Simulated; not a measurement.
# SiGeHF (singlet): r2SCANh, wB97M-V, B2PLYP over a scan of the distance Ge2–Si3, cc-pVDZ, part 2 of 3

Gaussian basis; cc-pVDZ, all electrons in the functionals, frozen cores in the correlation of double hybrids and RPA. Earlier steps stand in the parts before.

**13. wB97M-V, 3.157 Å**

in.yaml

```yaml
crystal:
  periodic: [false, false, false]
  atoms:
    - {symbol: F, position_ang: [0.000000, -0.451109, -2.883327]}
    - {symbol: Ge, position_ang: [0.000000, -0.132483, 1.423766]}
    - {symbol: Si, position_ang: [0.000000, 0.577617, -1.652336]}
    - {symbol: H, position_ang: [0.000000, 1.955720, -2.219467]}
basis:
  gaussian: {orbitals: cc-pVDZ}
magnetization: {spin_polarized: true, initial_magnetization: 0}
hamiltonian: {xc: {name: wB97M-V}}
output: {forces: true, orbitals: {seedname: orbitals}}
```

The run is started by

```
dft run in.yaml --threads 1 --pin off --events-out ev --progress --plain --max-ram 2393MiB
```

Log:

```text
Functional definition: wB97M-V
  name "wB97M-V"
  cite "Mardirossian & Head-Gordon, J. Chem. Phys. 144, 214110 (2016) doi:10.1063/1.4952647"
  cite "Becke, J. Chem. Phys. 107, 8554 (1997) doi:10.1063/1.475007"
  cite "Vydrov & Van Voorhis, J. Chem. Phys. 133, 244103 (2010) doi:10.1063/1.3521275"
  # Of w^i u^j: cxij and so on, Table III.
  parameter omega = 0.3/bohr
  parameter cx = 0.15
  parameter cx01 = 1.007
  parameter cx10 = 0.259
  parameter css00 = 0.443
  parameter css04 = -1.437
  parameter css10 = -4.535
  parameter css20 = -3.390
  parameter css43 = 4.278
  parameter cos00 = 1.000
  parameter cos10 = 1.358
  parameter cos20 = 2.924
  parameter cos21 = -8.812
  parameter cos60 = -1.390
  parameter cos61 = 9.142
  parameter b = 6.0
  parameter c = 0.01
  gx(w, u) = 1 - cx + cx01*u + cx10*w
  gss(w, u) = css00 + css04*u^4 + css10*w + css20*w^2 + css43*w^4*u^3
  gos(w, u) = cos00 + cos10*w + (cos20 + cos21*u)*w^2 + (cos60 + cos61*u)*w^6
  exchange = spin_sum(e_x_unif_sr(omega)*gx(b97_w, b97_u_x)) + cx*exact_x_sr(omega) + exact_x_lr(omega)
  correlation = spin_sum(e_c_pw_mod_same_spin*gss(b97_w, b97_u_same))
      + integral(e_c_pw_mod_opposite_spin*gos(b97_w_opposite, b97_u_opposite)) + vv10(b, c)
685 factors; integrals over basis functions are off by at most 1.2e-3 eV
187 factors; integrals over basis functions are off by at most 6.9e-6 eV
mean field evaluation 1: about -67118.2568 eV, gradient 2.2e1 eV
mean field evaluation 2: about -67117.0216 eV, gradient 3.0e1 eV
mean field evaluation 4: about -67120.9656 eV, gradient 1.1e0 eV
mean field evaluation 8: about -67121.0503 eV, gradient 8.8e-2 eV
mean field evaluation 16: about -67121.0507 eV, gradient 5.4e-4 eV
mean field evaluation 32: about -67121.5821 eV, gradient 2.2e-1 eV
mean field evaluation 64: about -67121.5875 eV, gradient 2.0e-8 eV
mean field evaluation 96: about -67121.5875 eV, gradient 3.6e-9 eV
mean field -67121.58749039 eV, -2466.6728436258 hartree, gradient 3.6e-9 eV, S^2 1.004465; 8 other end points of the search recorded, 0 dependent functions left out
the calculation of the forces begins
reference -67121.58752612 eV, -2466.6728449386 hartree; 28, 28 occupied and 36, 36 virtual orbitals, 685 factors
Total energy: -67121.58752612 eV, -2466.6728449386 hartree
Atom 0 at     0.000000    -0.451109    -2.883327 Å, force    -0.000000    -0.646656    -1.492278 eV/Å
Atom 1 at     0.000000    -0.132483     1.423766 Å, force    -0.000000     0.268275    -1.254042 eV/Å
Atom 2 at     0.000000     0.577617    -1.652336 Å, force     0.000000     0.024336     3.475700 eV/Å
Atom 3 at     0.000000     1.955720    -2.219467 Å, force    -0.000000     0.354046    -0.729381 eV/Å
Dipole moment:     0.000000     0.231568    -0.135503 e Å
```

Wall time 2.5 min (1 thread of Arm Neoverse V1, shared host); peak memory 0.33 GiB.

From the report: ⟨S²⟩ of the determinant 1.004 (pure singlet: 0.00). The determinant is far from a pure spin state, so its energy mixes those of several spin states (harmless only where they are near-degenerate, as at dissociation).

From 2.275 Å: +32.9 kcal/mol.

**14. wB97M-V, 3.608 Å**

in.yaml

```yaml
crystal:
  periodic: [false, false, false]
  atoms:
    - {symbol: F, position_ang: [0.000000, -0.390074, -3.147724]}
    - {symbol: Ge, position_ang: [0.000000, -0.172892, 1.598812]}
    - {symbol: Si, position_ang: [0.000000, 0.638652, -1.916733]}
    - {symbol: H, position_ang: [0.000000, 2.016755, -2.483864]}
basis:
  gaussian: {orbitals: cc-pVDZ}
magnetization: {spin_polarized: true, initial_magnetization: 0}
hamiltonian: {xc: {name: wB97M-V}}
output: {orbitals: {seedname: orbitals}}
```

Launched as before.

Log (excerpt; [...] marks lines left out):

```text
Functional definition: wB97M-V
  name "wB97M-V"
  cite "Mardirossian & Head-Gordon, J. Chem. Phys. 144, 214110 (2016) doi:10.1063/1.4952647"
  cite "Becke, J. Chem. Phys. 107, 8554 (1997) doi:10.1063/1.475007"
  cite "Vydrov & Van Voorhis, J. Chem. Phys. 133, 244103 (2010) doi:10.1063/1.3521275"
  # Of w^i u^j: cxij and so on, Table III.
[...]
  gx(w, u) = 1 - cx + cx01*u + cx10*w
[...]
686 factors; integrals over basis functions are off by at most 1.1e-3 eV
187 factors; integrals over basis functions are off by at most 7.5e-6 eV
[...]
mean field -67121.19313466 eV, -2466.6583513201 hartree, gradient 4.4e-6 eV, S^2 1.004273; 9 other end points of the search recorded, 0 dependent functions left out
reference -67121.19317167 eV, -2466.6583526801 hartree; 28, 28 occupied and 36, 36 virtual orbitals, 686 factors
Total energy: -67121.19317167 eV, -2466.6583526801 hartree
```

It took 2.2 min on 1 thread of Arm Neoverse V1, shared host; peak memory 0.38 GiB.

From the report: ⟨S²⟩ of the determinant 1.004 (pure singlet: 0.00). The determinant is far from a pure spin state, so its energy mixes those of several spin states (harmless only where they are near-degenerate, as at dissociation).

From 2.275 Å: +42.0 kcal/mol.

**15. wB97M-V, 7.868 Å**

in.yaml

```yaml
crystal:
  periodic: [false, false, false]
  atoms:
    - {symbol: F, position_ang: [0.000000, -0.673635, -2.698056]}
    - {symbol: Ge, position_ang: [0.000000, -1.414650, 6.199318]}
    - {symbol: Si, position_ang: [0.000000, 0.355091, -1.467065]}
    - {symbol: H, position_ang: [0.000000, 1.733194, -2.034196]}
basis:
  gaussian: {orbitals: cc-pVDZ}
magnetization: {spin_polarized: true, initial_magnetization: 0}
hamiltonian: {xc: {name: wB97M-V}}
output: {orbitals: {seedname: orbitals}}
```

Same command.

Log (excerpt; [...] marks lines left out):

```text
Functional definition: wB97M-V
  name "wB97M-V"
  cite "Mardirossian & Head-Gordon, J. Chem. Phys. 144, 214110 (2016) doi:10.1063/1.4952647"
  cite "Becke, J. Chem. Phys. 107, 8554 (1997) doi:10.1063/1.475007"
  cite "Vydrov & Van Voorhis, J. Chem. Phys. 133, 244103 (2010) doi:10.1063/1.3521275"
  # Of w^i u^j: cxij and so on, Table III.
[...]
  gx(w, u) = 1 - cx + cx01*u + cx10*w
[...]
686 factors; integrals over basis functions are off by at most 1.1e-3 eV
187 factors; integrals over basis functions are off by at most 9.6e-6 eV
[...]
mean field -67120.81431944 eV, -2466.6444301176 hartree, gradient 4.9e-6 eV, S^2 1.005176; 8 other end points of the search recorded, 0 dependent functions left out
reference -67120.81436704 eV, -2466.6444318668 hartree; 28, 28 occupied and 36, 36 virtual orbitals, 686 factors
Total energy: -67120.81436704 eV, -2466.6444318668 hartree
```

Run time: 2.4 min. Hardware: 1 thread of Arm Neoverse V1, shared host; peak memory 0.36 GiB.

From the report: ⟨S²⟩ of the determinant 1.005 (pure singlet: 0.00). The determinant is far from a pure spin state, so its energy mixes those of several spin states (harmless only where they are near-degenerate, as at dissociation).

From 2.275 Å: +50.7 kcal/mol.

**16. B2PLYP, 1.848 Å**

in.yaml

```yaml
crystal:
  periodic: [false, false, false]
  atoms:
    - {symbol: F, position_ang: [0.000000, -0.628258, -2.115931]}
    - {symbol: Ge, position_ang: [0.000000, -0.015200, 0.915706]}
    - {symbol: Si, position_ang: [0.000000, 0.400468, -0.884940]}
    - {symbol: H, position_ang: [0.000000, 1.778571, -1.452071]}
basis:
  gaussian: {orbitals: cc-pVDZ}
magnetization: {spin_polarized: true, initial_magnetization: 0}
hamiltonian: {xc: {name: B2PLYP}}
correlation: {electrons: outside_noble_gas}
```

Same command.

Log (excerpt; [...] marks lines left out):

```text
Functional definition: B2PLYP
  name "B2PLYP"
  cite "Grimme, J. Chem. Phys. 124, 034108 (2006) doi:10.1063/1.2148954"
  cite "Becke, Phys. Rev. A 38, 3098 (1988) doi:10.1103/PhysRevA.38.3098"
  cite "Lee, Yang & Parr, Phys. Rev. B 37, 785 (1988) doi:10.1103/PhysRevB.37.785"
[...]
685 factors; integrals over basis functions are off by at most 1.1e-3 eV
[...]
mean field -67105.09611203 eV, -2466.0667966492 hartree, gradient 3.0e-6 eV, S^2 0.425298; 10 other end points of the search recorded, 0 dependent functions left out
20 core orbitals not correlated: weight in the atoms' cores, before any rotation towards them, 0.998 or more for the frozen orbitals, at most 0.002 for the correlated occupied ones
reference -67105.09623880 eV, -2466.0668013081 hartree; 8, 8 occupied and 36, 36 virtual orbitals, 685 factors
second order -11.05815350 eV of doubles, -0.00000000 eV of singles
Total energy: -67108.08194025 eV, -2466.1765238124 hartree
```

It took 16 s on 1 thread of Arm Neoverse V1, shared host.

From the report: ⟨S²⟩ of the determinant 0.425 (pure singlet: 0.00).

**17. B2PLYP, 2.082 Å**

in.yaml

```yaml
crystal:
  periodic: [false, false, false]
  atoms:
    - {symbol: F, position_ang: [0.000000, -0.596590, -2.253112]}
    - {symbol: Ge, position_ang: [0.000000, -0.036166, 1.006528]}
    - {symbol: Si, position_ang: [0.000000, 0.432136, -1.022121]}
    - {symbol: H, position_ang: [0.000000, 1.810239, -1.589252]}
basis:
  gaussian: {orbitals: cc-pVDZ}
magnetization: {spin_polarized: true, initial_magnetization: 0}
hamiltonian: {xc: {name: B2PLYP}}
correlation: {electrons: outside_noble_gas}
```

The command is unchanged.

Log (excerpt; [...] marks lines left out):

```text
Functional definition: B2PLYP
  name "B2PLYP"
  cite "Grimme, J. Chem. Phys. 124, 034108 (2006) doi:10.1063/1.2148954"
  cite "Becke, Phys. Rev. A 38, 3098 (1988) doi:10.1103/PhysRevA.38.3098"
  cite "Lee, Yang & Parr, Phys. Rev. B 37, 785 (1988) doi:10.1103/PhysRevB.37.785"
[...]
685 factors; integrals over basis functions are off by at most 1.1e-3 eV
[...]
mean field -67107.14151206 eV, -2466.1419637140 hartree, gradient 1.7e-6 eV, S^2 0.548951; 10 other end points of the search recorded, 0 dependent functions left out
20 core orbitals not correlated: weight in the atoms' cores, before any rotation towards them, 0.999 or more for the frozen orbitals, at most 0.001 for the correlated occupied ones
reference -67107.14164084 eV, -2466.1419684466 hartree; 8, 8 occupied and 36, 36 virtual orbitals, 685 factors
second order -11.18239737 eV of doubles, -0.00000000 eV of singles
Total energy: -67110.16088813 eV, -2466.2529237381 hartree
```

Run time: 15 s. Hardware: 1 thread of Arm Neoverse V1, shared host.

From the report: ⟨S²⟩ of the determinant 0.549 (pure singlet: 0.00). The determinant is far from a pure spin state, so its energy mixes those of several spin states (harmless only where they are near-degenerate, as at dissociation).

**18. B2PLYP, 2.275 Å**

in.yaml

```yaml
crystal:
  periodic: [false, false, false]
  atoms:
    - {symbol: F, position_ang: [0.000000, -0.570508, -2.366098]}
    - {symbol: Ge, position_ang: [0.000000, -0.053434, 1.081331]}
    - {symbol: Si, position_ang: [0.000000, 0.458218, -1.135107]}
    - {symbol: H, position_ang: [0.000000, 1.836321, -1.702238]}
basis:
  gaussian: {orbitals: cc-pVDZ}
magnetization: {spin_polarized: true, initial_magnetization: 0}
hamiltonian: {xc: {name: B2PLYP}}
correlation: {electrons: outside_noble_gas}
```

The command is unchanged.

Log (excerpt; [...] marks lines left out):

```text
Functional definition: B2PLYP
  name "B2PLYP"
  cite "Grimme, J. Chem. Phys. 124, 034108 (2006) doi:10.1063/1.2148954"
  cite "Becke, Phys. Rev. A 38, 3098 (1988) doi:10.1103/PhysRevA.38.3098"
  cite "Lee, Yang & Parr, Phys. Rev. B 37, 785 (1988) doi:10.1103/PhysRevB.37.785"
[...]
685 factors; integrals over basis functions are off by at most 1.1e-3 eV
[...]
mean field -67107.53541628 eV, -2466.1564394271 hartree, gradient 1.2e-6 eV, S^2 0.655864; 10 other end points of the search recorded, 0 dependent functions left out
20 core orbitals not correlated: weight in the atoms' cores, before any rotation towards them, 0.999 or more for the frozen orbitals, at most 0.000 for the correlated occupied ones
reference -67107.53554712 eV, -2466.1564442354 hartree; 8, 8 occupied and 36, 36 virtual orbitals, 685 factors
second order -11.31688215 eV of doubles, -0.00000000 eV of singles
Total energy: -67110.59110530 eV, -2466.2687339274 hartree
```

Wall time 15 s (1 thread of Arm Neoverse V1, shared host).

From the report: ⟨S²⟩ of the determinant 0.656 (pure singlet: 0.00). The determinant is far from a pure spin state, so its energy mixes those of several spin states (harmless only where they are near-degenerate, as at dissociation).

**19. B2PLYP, 2.516 Å**

in.yaml

```yaml
crystal:
  periodic: [false, false, false]
  atoms:
    - {symbol: F, position_ang: [0.000000, -0.537856, -2.507543]}
    - {symbol: Ge, position_ang: [0.000000, -0.075051, 1.174976]}
    - {symbol: Si, position_ang: [0.000000, 0.490870, -1.276552]}
    - {symbol: H, position_ang: [0.000000, 1.868973, -1.843683]}
basis:
  gaussian: {orbitals: cc-pVDZ}
magnetization: {spin_polarized: true, initial_magnetization: 0}
hamiltonian: {xc: {name: B2PLYP}}
correlation: {electrons: outside_noble_gas}
```

The command is unchanged.

Log (excerpt; [...] marks lines left out):

```text
Functional definition: B2PLYP
  name "B2PLYP"
  cite "Grimme, J. Chem. Phys. 124, 034108 (2006) doi:10.1063/1.2148954"
  cite "Becke, Phys. Rev. A 38, 3098 (1988) doi:10.1103/PhysRevA.38.3098"
  cite "Lee, Yang & Parr, Phys. Rev. B 37, 785 (1988) doi:10.1103/PhysRevB.37.785"
[...]
685 factors; integrals over basis functions are off by at most 1.2e-3 eV
[...]
mean field -67107.36191071 eV, -2466.1500632149 hartree, gradient 8.7e-7 eV, S^2 1.012185; 8 other end points of the search recorded, 0 dependent functions left out
20 core orbitals not correlated: weight in the atoms' cores, before any rotation towards them, 1.000 or more for the frozen orbitals, at most 0.000 for the correlated occupied ones
reference -67107.36204541 eV, -2466.1500681650 hartree; 8, 8 occupied and 36, 36 virtual orbitals, 685 factors
second order -11.00280655 eV of doubles, -0.00000000 eV of singles
Total energy: -67110.33280318 eV, -2466.2592414994 hartree
```

Run time: 32 s. Hardware: 1 thread of Arm Neoverse V1, shared host.

From the report: ⟨S²⟩ of the determinant 1.012 (pure singlet: 0.00). The determinant is far from a pure spin state, so its energy mixes those of several spin states (harmless only where they are near-degenerate, as at dissociation).

From 2.275 Å: +6.0 kcal/mol.

**20. B2PLYP, 2.720 Å**

in.yaml

```yaml
crystal:
  periodic: [false, false, false]
  atoms:
    - {symbol: F, position_ang: [0.000000, -0.510249, -2.627137]}
    - {symbol: Ge, position_ang: [0.000000, -0.093329, 1.254154]}
    - {symbol: Si, position_ang: [0.000000, 0.518477, -1.396146]}
    - {symbol: H, position_ang: [0.000000, 1.896580, -1.963277]}
basis:
  gaussian: {orbitals: cc-pVDZ}
magnetization: {spin_polarized: true, initial_magnetization: 0}
hamiltonian: {xc: {name: B2PLYP}}
correlation: {electrons: outside_noble_gas}
```

Same command.

Log (excerpt; [...] marks lines left out):

```text
Functional definition: B2PLYP
  name "B2PLYP"
  cite "Grimme, J. Chem. Phys. 124, 034108 (2006) doi:10.1063/1.2148954"
  cite "Becke, Phys. Rev. A 38, 3098 (1988) doi:10.1103/PhysRevA.38.3098"
  cite "Lee, Yang & Parr, Phys. Rev. B 37, 785 (1988) doi:10.1103/PhysRevB.37.785"
[...]
685 factors; integrals over basis functions are off by at most 1.2e-3 eV
[...]
mean field -67107.02662941 eV, -2466.1377418546 hartree, gradient 1.2e-6 eV, S^2 1.013343; 7 other end points of the search recorded, 0 dependent functions left out
20 core orbitals not correlated: weight in the atoms' cores, before any rotation towards them, 1.000 or more for the frozen orbitals, at most 0.000 for the correlated occupied ones
reference -67107.02676671 eV, -2466.1377469002 hartree; 8, 8 occupied and 36, 36 virtual orbitals, 685 factors
second order -11.06290394 eV of doubles, -0.00000000 eV of singles
Total energy: -67110.01375078 eV, -2466.2475165399 hartree
```

Wall time 22 s (1 thread of Arm Neoverse V1, shared host).

From the report: ⟨S²⟩ of the determinant 1.013 (pure singlet: 0.00). The determinant is far from a pure spin state, so its energy mixes those of several spin states (harmless only where they are near-degenerate, as at dissociation).

From 2.275 Å: +13.3 kcal/mol.

**21. B2PLYP, 3.157 Å**

in.yaml

```yaml
crystal:
  periodic: [false, false, false]
  atoms:
    - {symbol: F, position_ang: [0.000000, -0.451109, -2.883327]}
    - {symbol: Ge, position_ang: [0.000000, -0.132483, 1.423766]}
    - {symbol: Si, position_ang: [0.000000, 0.577617, -1.652336]}
    - {symbol: H, position_ang: [0.000000, 1.955720, -2.219467]}
basis:
  gaussian: {orbitals: cc-pVDZ}
magnetization: {spin_polarized: true, initial_magnetization: 0}
hamiltonian: {xc: {name: B2PLYP}}
correlation: {electrons: outside_noble_gas}
```

Launched as before.

Log (excerpt; [...] marks lines left out):

```text
Functional definition: B2PLYP
  name "B2PLYP"
  cite "Grimme, J. Chem. Phys. 124, 034108 (2006) doi:10.1063/1.2148954"
  cite "Becke, Phys. Rev. A 38, 3098 (1988) doi:10.1103/PhysRevA.38.3098"
  cite "Lee, Yang & Parr, Phys. Rev. B 37, 785 (1988) doi:10.1103/PhysRevB.37.785"
[...]
685 factors; integrals over basis functions are off by at most 1.2e-3 eV
[...]
mean field -67106.27685852 eV, -2466.1101882826 hartree, gradient 1.5e-6 eV, S^2 1.009343; 13 other end points of the search recorded, 0 dependent functions left out
20 core orbitals not correlated: weight in the atoms' cores, before any rotation towards them, 1.000 or more for the frozen orbitals, at most 0.000 for the correlated occupied ones
reference -67106.27699698 eV, -2466.1101933707 hartree; 8, 8 occupied and 36, 36 virtual orbitals, 685 factors
second order -10.76824289 eV of doubles, -0.00000000 eV of singles
Total energy: -67109.18442256 eV, -2466.2170392901 hartree
```

It took 31 s on 1 thread of Arm Neoverse V1, shared host.

From the report: ⟨S²⟩ of the determinant 1.009 (pure singlet: 0.00). The determinant is far from a pure spin state, so its energy mixes those of several spin states (harmless only where they are near-degenerate, as at dissociation).

From 2.275 Å: +32.4 kcal/mol.

**22. B2PLYP, 3.608 Å**

in.yaml

```yaml
crystal:
  periodic: [false, false, false]
  atoms:
    - {symbol: F, position_ang: [0.000000, -0.390074, -3.147724]}
    - {symbol: Ge, position_ang: [0.000000, -0.172892, 1.598812]}
    - {symbol: Si, position_ang: [0.000000, 0.638652, -1.916733]}
    - {symbol: H, position_ang: [0.000000, 2.016755, -2.483864]}
basis:
  gaussian: {orbitals: cc-pVDZ}
magnetization: {spin_polarized: true, initial_magnetization: 0}
hamiltonian: {xc: {name: B2PLYP}}
correlation: {electrons: outside_noble_gas}
```

The command is unchanged.

Log (excerpt; [...] marks lines left out):

```text
Functional definition: B2PLYP
  name "B2PLYP"
  cite "Grimme, J. Chem. Phys. 124, 034108 (2006) doi:10.1063/1.2148954"
  cite "Becke, Phys. Rev. A 38, 3098 (1988) doi:10.1103/PhysRevA.38.3098"
  cite "Lee, Yang & Parr, Phys. Rev. B 37, 785 (1988) doi:10.1103/PhysRevB.37.785"
[...]
686 factors; integrals over basis functions are off by at most 1.1e-3 eV
[...]
mean field -67105.90720243 eV, -2466.0966036718 hartree, gradient 3.4e-10 eV, S^2 1.010233; 12 other end points of the search recorded, 0 dependent functions left out
20 core orbitals not correlated: weight in the atoms' cores, before any rotation towards them, 1.000 or more for the frozen orbitals, at most 0.000 for the correlated occupied ones
reference -67105.90734355 eV, -2466.0966088577 hartree; 8, 8 occupied and 36, 36 virtual orbitals, 686 factors
second order -10.40552682 eV of doubles, -0.00000000 eV of singles
Total energy: -67108.71683579 eV, -2466.1998557932 hartree
```

Run time: 78 s. Hardware: 1 thread of Arm Neoverse V1, shared host.

From the report: ⟨S²⟩ of the determinant 1.010 (pure singlet: 0.00). The determinant is far from a pure spin state, so its energy mixes those of several spin states (harmless only where they are near-degenerate, as at dissociation).

From 2.275 Å: +43.2 kcal/mol.

**23. B2PLYP, 4.221 Å**

in.yaml

```yaml
crystal:
  periodic: [false, false, false]
  atoms:
    - {symbol: F, position_ang: [0.000000, -0.307116, -3.507093]}
    - {symbol: Ge, position_ang: [0.000000, -0.227815, 1.836735]}
    - {symbol: Si, position_ang: [0.000000, 0.721610, -2.276102]}
    - {symbol: H, position_ang: [0.000000, 2.099713, -2.843233]}
basis:
  gaussian: {orbitals: cc-pVDZ}
magnetization: {spin_polarized: true, initial_magnetization: 0}
hamiltonian: {xc: {name: B2PLYP}}
correlation: {electrons: outside_noble_gas}
```

Same command.

Log (excerpt; [...] marks lines left out):

```text
Functional definition: B2PLYP
  name "B2PLYP"
  cite "Grimme, J. Chem. Phys. 124, 034108 (2006) doi:10.1063/1.2148954"
  cite "Becke, Phys. Rev. A 38, 3098 (1988) doi:10.1103/PhysRevA.38.3098"
  cite "Lee, Yang & Parr, Phys. Rev. B 37, 785 (1988) doi:10.1103/PhysRevB.37.785"
[...]
686 factors; integrals over basis functions are off by at most 1.1e-3 eV
[...]
mean field -67105.71116741 eV, -2466.0893995175 hartree, gradient 1.2e-6 eV, S^2 1.010863; 12 other end points of the search recorded, 0 dependent functions left out
20 core orbitals not correlated: weight in the atoms' cores, before any rotation towards them, 1.000 or more for the frozen orbitals, at most 0.000 for the correlated occupied ones
reference -67105.71131564 eV, -2466.0894049651 hartree; 8, 8 occupied and 36, 36 virtual orbitals, 686 factors
second order -10.28005424 eV of doubles, -0.00000000 eV of singles
Total energy: -67108.48693029 eV, -2466.1914069219 hartree
```

Run time: 64 s. Hardware: 1 thread of Arm Neoverse V1, shared host.

From the report: ⟨S²⟩ of the determinant 1.011 (pure singlet: 0.00). The determinant is far from a pure spin state, so its energy mixes those of several spin states (harmless only where they are near-degenerate, as at dissociation).

From 2.275 Å: +48.5 kcal/mol.

[end of part 2 of 3]
